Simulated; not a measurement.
# Nb2O5: scans of the energy surface, part 3 of 4

This session takes Nb2O5 and sets out to break the symmetry and see whether a relaxation comes back.

DFT r2SCAN, scalar-relativistic, plane waves, PAW. The steps go on from the part before.

### Step 6. The reference: the undisturbed cell on the scan's mesh

input.yaml reads:

```yaml
crystal:
  lattice:
    - [-0.0535874754, 0.0, 3.982376598]
    - [6.4474698284, -1.9119285147, 0.0076901944]
    - [0.0, 7.6477140587, 0.0]
  atoms:
    - { symbol: Nb, position: [0.9334866528, 0.7072914251, 0.9268228563] }
    - { symbol: Nb, position: [0.9334866528, 0.7072914251, 0.4268228563] }
    - { symbol: Nb, position: [0.0665133472, 0.2927085749, 0.5731771437] }
    - { symbol: Nb, position: [0.0665133472, 0.2927085749, 0.0731771437] }
    - { symbol: O, position: [0.487944793, 0.7024205456, 0.9256051364] }
    - { symbol: O, position: [0.487944793, 0.7024205456, 0.4256051364] }
    - { symbol: O, position: [0.512055207, 0.2975794544, 0.5743948636] }
    - { symbol: O, position: [0.512055207, 0.2975794544, 0.0743948636] }
    - { symbol: O, position: [0.0, 0.0, 0.5] }
    - { symbol: O, position: [0.0, 0.0, 0.0] }
    - { symbol: O, position: [0.0039708314, 0.3695817048, 0.8423954262] }
    - { symbol: O, position: [0.0039708314, 0.3695817048, 0.3423954262] }
    - { symbol: O, position: [0.9960291686, 0.6304182952, 0.6576045738] }
    - { symbol: O, position: [0.9960291686, 0.6304182952, 0.1576045738] }
basis:
  ecutwfc: 500
kpoints:
  mp_grid: { grid: [6, 4, 4] }
hamiltonian:
  xc: r2scan
scf:
  occupations: { method: gaussian, width: 0.05 }
output:
  forces: true
  stress: true
  eigenvalues: true
  write_density: true
  write_potential: true
  elf: true
  volumetric_format: npy
```

The run is started by

```bash
$ dft run input.yaml --threads 2 --pin off --max-ram 5120MiB --backend cpu --events-out ev --progress --plain --runs-dir out
```

Log:

```text
Warning: RAYON_NUM_THREADS=2 ignored (pool sized by the plan → 2); use --threads N
Engine: dft, x86_64-unknown-linux-gnu
Pseudopotentials: kind: paw
Pseudopotential: Nb, paw, valence charge 13, recommended cutoff 500 eV (meta_gga), Nb.paw
Pseudopotential: O, paw, valence charge 6, recommended cutoff 500 eV (meta_gga), O.paw
Functional definition: r2SCAN
  parameter k0 = 0.174
  parameter k1 = 0.065
  parameter a1 = 4.9479
  exchange = r2scan_x(k0 = k0, k1 = k1, a1 = a1)
  correlation = r2scan_c
Crystal: 14 atoms, lattice volume = 196.368 Å³
Basis set: ecut = 500 eV, 4989 PW (Γ), exchange–correlation on 120×200×240 points (64 copies of the dense FFT grid, shifted against one another)
Bands: 70, of which v1, the nominal top of the filled ones, is band 56 counted from 1 (55 counted from 0)
Symmetry: 4 space group operations
Space group: C2/m (ITA 12), of the structure as read, at distance tolerance 5.8e-5 Å
k-points: 52 of 96
Non-local potential: Nb, projectors of the file, l = 0: 3, l = 1: 2, l = 2: 2, l = 3: 1
Non-local potential: O, projectors of the file, l = 0: 2, l = 1: 2, l = 2: 1
PAW form: soft (Blöchl's): semilocal exchange-correlation on the pseudo side does not see the compensation charge
PAW frozen core: Nb, regenerated for the run's functional (the file was generated under x = pbe(κ = 0.804, μ = 0.2195149727645171), c = pbe(β = 0.06672455060314922))
PAW frozen core: O, regenerated for the run's functional (the file was generated under x = pbe(κ = 0.804, μ = 0.2195149727645171), c = pbe(β = 0.06672455060314922))
PAW one-centre angular grid: Nb, 590 points (default); XC on 160 Gauss nodes
PAW one-centre angular grid: O, 302 points (default); XC on 160 Gauss nodes
Initial density: superposition of atomic densities (neutral atoms: chi_scale 0, normalization atom), corrected by the library's trained network
Initial wavefunctions: pseudopotential atomic-orbital guess
Functional: x = r2scan, c = r2scan; τ floored in thin density (d = 2e-4 eV/Å³)
SCF iter   1: F=—  HF=-23954.692419 eV  |F-HF|=—  |Δ(HF+E_count)|=         —  Δρ=1.63e-2  dr2=6.95e-1  dr2_τ=1.04e0  ethr=1.77e-3  ⟨swp⟩=6.1  Hψ=13391  notcnv=0  defer=20
preconditioner: auto → Resta (q_TF=auto, 2.485 Å⁻¹)  ε∞=5.1  [insulator: Δε(μ)=3.071 eV  Ē_g=11.712 eV  σ=0.050 eV  W_gap=1.00  n_scr=54 (ndim 8)  ℏωp=23.7 eV  f_vac=0.161  D(μ)=0.00/eV (n_scr^D=0)  ε∞_Penn≈5.1]
SCF iter   2: F=—  HF=-23954.680436 eV  |F-HF|=—  |Δ(HF+E_count)|=   1.20e-2  Δρ=8.00e-3  dr2=4.89e-2  dr2_τ=4.36e-2  ethr=6.21e-4  ⟨swp⟩=2.0  Hψ=6245  notcnv=0  defer=427
SCF iter   3: F=—  HF=-23954.675746 eV  |F-HF|=—  |Δ(HF+E_count)|=   4.69e-3  Δρ=3.17e-3  dr2=1.23e-2  dr2_τ=1.23e-3  ethr=4.37e-5  ⟨swp⟩=2.0  Hψ=5330  notcnv=0  defer=427
SCF iter   4: F=—  HF=-23954.675276 eV  |F-HF|=—  |Δ(HF+E_count)|=   4.70e-4  Δρ=1.44e-3  dr2=2.68e-3  dr2_τ=3.34e-4  ethr=1.10e-5  ⟨swp⟩=2.2  Hψ=4956  notcnv=0  defer=427
SCF iter   5: F=—  HF=-23954.675140 eV  |F-HF|=—  |Δ(HF+E_count)|=   1.36e-4  Δρ=3.30e-4  dr2=1.69e-4  dr2_τ=2.48e-5  ethr=2.39e-6  ⟨swp⟩=2.0  Hψ=4839  notcnv=0  defer=427
SCF iter   6: F=—  HF=-23954.675231 eV  |F-HF|=—  |Δ(HF+E_count)|=   9.01e-5  Δρ=8.94e-5  dr2=2.50e-5  dr2_τ=1.80e-6  ethr=1.50e-7  ⟨swp⟩=2.8  Hψ=6139  notcnv=0  defer=427
SCF iter   7: F=—  HF=-23954.675441 eV  |F-HF|=—  |Δ(HF+E_count)|=   2.10e-4  Δρ=5.96e-5  dr2=7.04e-6  dr2_τ=8.12e-7  ethr=2.23e-8  ⟨swp⟩=2.0  Hψ=5192  notcnv=0  defer=427
SCF iter   8: F=—  HF=-23954.675441 eV  |F-HF|=—  |Δ(HF+E_count)|=   2.30e-7  Δρ=1.62e-5  dr2=6.64e-7  dr2_τ=7.75e-8  ethr=6.29e-9  ⟨swp⟩=2.0  Hψ=5219  notcnv=0  defer=427
SCF iter   9: F=-23954.675442 eV  HF=-23954.675441 eV  |F-HF|=1.11e-7  |Δ(HF+E_count)|=   4.42e-7  Δρ=3.69e-6  dr2=5.04e-8  dr2_τ=2.86e-9  ethr=8.93e-11  ⟨swp⟩=14.0  Hψ=25357  notcnv=0
SCF 1 converged in 9 iterations: F = -23954.675442 eV  dr2 = 5.04e-8
SCF converged after 9 iterations
Free energy (F): -23954.675442 eV
Harris-Foulkes:  -23954.675441 eV  (|F-HF|=1.11e-7)
Internal energy: -23954.675442 eV  (E = F + TS)
E sigma→0 (E₀):  -23954.675442 eV
Fermi energy:    7.316134 eV
--- Per-component energies (eV) ---
  E_band       = -1066.063390
  E_kinetic    = 3330.436794
  E_local      = -9450.256611  (includes V_loc(G=0)·N_el)
  E_nonlocal   = 929.584865
  E_hartree    = 3395.248057
  E_xc         = -1411.435029
  E_vxc        = -2001.866384  (∫ρ·V_xc dr)
  E_paw        = -13953.487854  (= ΣΔE_a)
  E_vpaw       = -792.370759  (= ΣTr[D̂ρ^β])
  E_aug_tail   = 0.010554  (compensation charges beyond the density's cutoff)
  E_vtau       = 127.892084  (kinetic-family band-sum trace: ∫τ·v_τ [+ j·A + Jᵃ·Aᵃ] dr)
  E_ewald      = -6793.687086
  E_core_change = -1.089132  (= ΣΔE_core)
  E_smearing   = -0.000000  (= −TS)
  E_closure    = 0.000000  (closes the sum)
  Σ components = -23954.675442   (vs F -23954.675442, Δ=0.00e0)
--- Forces (eV/Å), atoms counted from 1 ---
  atom   1  Nb     0.00001494    -0.00002057    -0.00053740
  atom   2  Nb     0.00001494    -0.00002057    -0.00053740
  atom   3  Nb    -0.00001494     0.00002057     0.00053740
  atom   4  Nb    -0.00001494     0.00002057     0.00053740
  atom   5  O      0.00060577    -0.00000400     0.00081678
  atom   6  O      0.00060577    -0.00000400     0.00081678
  atom   7  O     -0.00060577     0.00000400    -0.00081678
  atom   8  O     -0.00060577     0.00000400    -0.00081678
  atom   9  O     -0.00000000    -0.00000000     0.00000000
  atom  10  O      0.00000000     0.00000000     0.00000000
  atom  11  O     -0.00022149    -0.00003277     0.00011904
  atom  12  O     -0.00022149    -0.00003277     0.00011904
  atom  13  O      0.00022149     0.00003277    -0.00011904
  atom  14  O      0.00022149     0.00003277    -0.00011904
  max |Σ_I F_I| component: 0.00e0 eV/Å
--- Stress (GPa, compression-positive) ---
       -0.004112      -0.000049      -0.003822
       -0.000049       0.002638       0.000039
       -0.003821       0.000039      -0.002729
  P = ⅓ Tr σ = -0.0014 GPa (-0.014 kbar)
--- Band table (eV; the first three rows and the last of 52) ---
  k-point 0: bands = ["-50.4764", "-50.4606", "-50.4581", "-50.4518", "-26.1338", "-26.1283", "-26.0850", "-25.9597", "-25.9589", "-25.9476", "-25.9438", "-25.8840", "-25.8466", "-25.8066", "-25.7739", "-25.7724", "-12.8368", "-12.2740", "-11.9434", "-11.6190", "-11.5357", "-11.4741", "-11.4398", "-11.4346", "-11.4218", "-11.2771", "0.7874", "0.8597", "1.1589", "1.2972", "1.4163", "1.4772", "2.4115", "2.7284", "3.0824", "3.1157", "3.1313", "3.1569", "3.5227", "3.6187", "3.8649", "3.9760", "4.0079", "4.0984", "4.2311", "4.4464", "4.4760", "4.4771", "4.7355", "4.7441", "4.8422", "4.8633", "4.9300", "4.9964", "5.0123", "5.1898", "8.9229", "9.0353", "9.2695", "9.3880", "9.5563", "10.2547", "10.6729", "10.8136", "10.9325", "11.0514", "11.5153", "11.7273", "11.9183", "12.4615"]
  k-point 1: bands = ["-50.4748", "-50.4649", "-50.4552", "-50.4520", "-26.1306", "-26.1272", "-26.0494", "-25.9581", "-25.9565", "-25.9479", "-25.9458", "-25.8852", "-25.8776", "-25.7973", "-25.7971", "-25.7710", "-12.7133", "-12.1572", "-12.0839", "-11.6596", "-11.5214", "-11.4755", "-11.4630", "-11.4436", "-11.4267", "-11.3337", "0.4428", "0.9973", "1.1392", "1.2354", "1.6114", "1.6776", "2.1592", "2.8772", "3.0538", "3.1188", "3.2349", "3.4207", "3.5443", "3.6237", "3.7138", "4.0035", "4.0124", "4.1107", "4.2413", "4.3700", "4.4075", "4.4424", "4.7224", "4.7391", "4.8594", "4.9890", "4.9992", "5.0144", "5.0172", "5.1172", "9.0849", "9.0903", "9.3695", "9.4597", "9.5756", "10.1491", "10.4147", "10.4353", "10.8704", "10.8975", "11.2287", "11.2940", "12.1508", "12.5294"]
  k-point 2: bands = ["-50.4705", "-50.4705", "-50.4530", "-50.4530", "-26.1258", "-26.1258", "-25.9707", "-25.9707", "-25.9532", "-25.9532", "-25.9479", "-25.9479", "-25.8459", "-25.8459", "-25.7799", "-25.7799", "-12.4062", "-12.4062", "-11.8824", "-11.8824", "-11.4889", "-11.4889", "-11.4722", "-11.4722", "-11.4002", "-11.4002", "0.5570", "0.5570", "1.1383", "1.1383", "1.8457", "1.8457", "2.6450", "2.6450", "2.9738", "2.9738", "3.3514", "3.3514", "3.5742", "3.5742", "3.8906", "3.8906", "4.0769", "4.0769", "4.3157", "4.3157", "4.4630", "4.4630", "4.7315", "4.7315", "4.9586", "4.9586", "5.0219", "5.0219", "5.0322", "5.0322", "9.2076", "9.2076", "9.5273", "9.5273", "9.9018", "9.9018", "9.9552", "9.9552", "10.7774", "10.7774", "11.0518", "11.0518", "12.4799", "12.4799"]
  k-point 51: bands = ["-50.4663", "-50.4663", "-50.4524", "-50.4524", "-26.1105", "-26.1105", "-26.0990", "-26.0990", "-26.0381", "-26.0381", "-25.9808", "-25.9808", "-25.8611", "-25.8611", "-25.8063", "-25.8063", "-12.1981", "-12.1981", "-11.9408", "-11.9408", "-11.4827", "-11.4827", "-10.3903", "-10.3903", "-10.3077", "-10.3077", "0.3730", "0.3730", "0.6742", "0.6742", "0.9125", "0.9125", "0.9618", "0.9618", "1.6963", "1.6963", "1.9436", "1.9436", "2.3371", "2.3371", "3.0043", "3.0043", "3.3322", "3.3322", "3.4670", "3.4670", "3.8408", "3.8408", "4.3407", "4.3407", "5.3457", "5.3457", "5.4694", "5.4694", "5.8111", "5.8111", "9.3710", "9.3710", "10.5984", "10.5984", "11.2214", "11.2214", "11.6002", "11.6002", "11.7388", "11.7388", "12.1141", "12.1141", "12.5371", "12.5371"]
```

Run time: 51 s. Hardware: 2 threads of Intel Xeon Platinum 8259CL at 2.50GHz (Skylake/Cascade Lake), shared host; peak memory 1.2 GiB.

Density in a lattice plane of the grid's cell (edges 3.98 and 7.65 Å, at 0.293 of the third edge), which holds Nb and O.

Ten even steps from ' ' (0.02 e/Å³) to '@' (6.88 e/Å³):
```
....                    
....                  ..
--::                  ::
--::                  ::
....                  ..
....                    
==++--..  ..--::      ..
####**::::++@@##::  ..==
####**::::**@@##::  ..==
==++--....::--::      ::
....                    
....                  ..
--::                  ::
--::                  ::
....                  ..
....                    
====--..  ..::::      ..
####**::::**@@##::  ..==
####**::::**@@##::  ..==
==++--....::--::      ..
```
Columns run along the first of these edges and rows up along the second, over one cell in 12 and 20 even steps from the bottom left corner. Atoms in the plane (fractional): Nb at (0.07, 0.57), Nb at (0.07, 0.07), O at (0.51, 0.57), O at (0.51, 0.07).

ELF in the same plane.

Ten even steps from ' ' (0.01) to '@' (0.83):
```
::--..  --##%%##--    ..
%%##==..  ..::..  ..**%%
@@@@%%++          ++@@@@
@@@@@@++..        ++@@@@
%%##++..  ..::    ..**%%
----::  ::**##**--  ..::
%%@@%%--++@@@@@@%%::..**
**==%%++**%%++%%@@====@@
**==%%++**%%++%%@@====@@
%%@@%%--++@@@@@@%%::..**
----::  --##%%**--  ..::
%%##==..  ..::..  ..++%%
@@@@%%++          ++%%@@
@@@@@@++..        ++@@@@
%%##++..  ..::    ..**%%
::::..  ::**##**::  ..::
%%@@%%--++@@@@@@%%::..**
##==%%++**%%++%%@@====@@
**--%%++**%%==%%@@====@@
@@@@%%--++@@@@@@%%::..**
```
Columns run along the first of these edges and rows up along the second, over one cell in 12 and 20 even steps from the bottom left corner. Atoms in the plane (fractional): Nb at (0.07, 0.57), Nb at (0.07, 0.07), O at (0.51, 0.57), O at (0.51, 0.07).

Both are smooth fields of the valence electrons: close to the nuclei they are not physical.

Maxima of ELF outside the ion cores: 0.86 in the shell around O, 0.6 Å from O; 0.84 beside O, off the lines to its neighbours, 0.6 Å from O.

The cell is repeated 2 times, 14 atoms in all. Reference values: F = -23954.6754 eV; pressure 0.00 GPa; largest force 0.001 eV/Å; gap on the mesh 2.73 eV.

### Step 7. The disturbance

All atoms moved at random, sigma 0.25 Å a component, cell strained at random, sigma 0.01. Displacements in the unstrained cell, with the mean shift removed:

```csv
atom,ux (Å),uy (Å),uz (Å)
Nb1,-0.005,0.051,-0.282
Nb2,-0.181,0.259,0.083
Nb3,-0.183,-0.274,0.018
Nb4,-0.172,-0.377,-0.186
O5,-0.152,-0.128,-0.224
O6,0.257,-0.184,-0.260
O7,-0.038,0.297,-0.492
O8,0.130,-0.228,-0.344
O9,-0.155,0.489,0.135
O10,0.237,-0.100,0.236
O11,0.149,-0.363,-0.018
O12,-0.244,0.011,0.579
O13,-0.143,0.598,0.272
O14,0.498,-0.050,0.484
```

Strain (xx, yy, zz, yz, xz, xy; engineering shear): (0.0194, 0.0000, 0.0058, -0.0174, 0.0314, 0.0056).

(Part 3 of 4 ends here.)
